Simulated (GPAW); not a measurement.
Runs of GPAW 26.7.0 on ZnNi. The structure is cubic, space group Pm-3m (No. 221). Conventional cell: a = 2.908 Å, b = 2.908 Å, c = 2.908 Å, α = 90.00°, β = 90.00°, γ = 90.00°. Zn (site symmetry m-3m) has 8 Ni at 2.52 Å as nearest neighbours. Around Ni (site symmetry m-3m) lie 8 Zn at 2.52 Å. 

```tsv
task	level	potentials or basis	spin	U	cell	k mesh	U projector left unscaled	k mesh for the DOS	dos width	data set	mesh quality	gap on the mesh (eV)	pressure (GPa)	moment (μB)	largest force (eV/Å)
single point	SOGGA	PAW data sets generated in the run's folder for this functional, pw	collinear, random start	-	as given	9 × 9 × 9	-	-	-	-	not flagged	none	-9.8	0.00	-
density of states	RPBE+D3+U	PAW data sets generated in the run's folder for this functional, pw	collinear, ferromagnetic start	Ni d U = 4.5 eV	atoms moved at random, drawn with an rms of 0.1 Å	5 × 5 × 5	no	7 × 7 × 7	0.2 eV	-	coarse	none	-4.9	0.13	0.76
single point	TASK	GPAW PAW data sets (gpaw-data 1.2.1), newer versions, pw	collinear, ferromagnetic start	-	atoms moved at random, drawn with an rms of 0.15 Å	5 × 5 × 5	-	-	-	Ni v3	coarse	none	-4.6	0.08	0.94
density of states	LDA	JTH PAW 2.0, LDA, pw	collinear, ferromagnetic start	-	as given	9 × 9 × 9	-	13 × 13 × 13	0.1 eV	Ni jth, Zn jth	not flagged	none	(a)	0.00	-
```

Alike in all rows: cutoff (eV) 600; smearing fermi-dirac 0.05 eV.

Q: Estimate the missing entries.

A: (a) -17.2.

Caveats: some runs use coarse meshes; the stock nickel data set gives pressures a few GPa off other programs (some runs); pairwise dispersion overbinds metals, which lowers pressure and volume (some runs); the U is typed as a test and isn't derived for this compound (some runs); the PAW data sets were made with another functional, which shifts forces and pressure a little (some runs); the program truncates these outside data sets (some runs); so large a pressure means that the cell lies far from this level's equilibrium, or that cutoff or potentials fall short (some runs).

A gap of «none» marks a metal or a gap under the smearing width.

The runs don't all hold the same shells in valence.

Runs at the PBE level aren't shown here.

Timing: 4 timed runs behind this (inputs of 2 atoms) took 68 s to 5.2 min of wall time each, on one thread of Intel Xeon Platinum 8259CL (Skylake/Cascade Lake). Among them: SOGGA single point, 68 s; TASK single point, 5.2 min. The times give a sense of scale, and aren't a controlled comparison. The hosts were shared with other jobs.
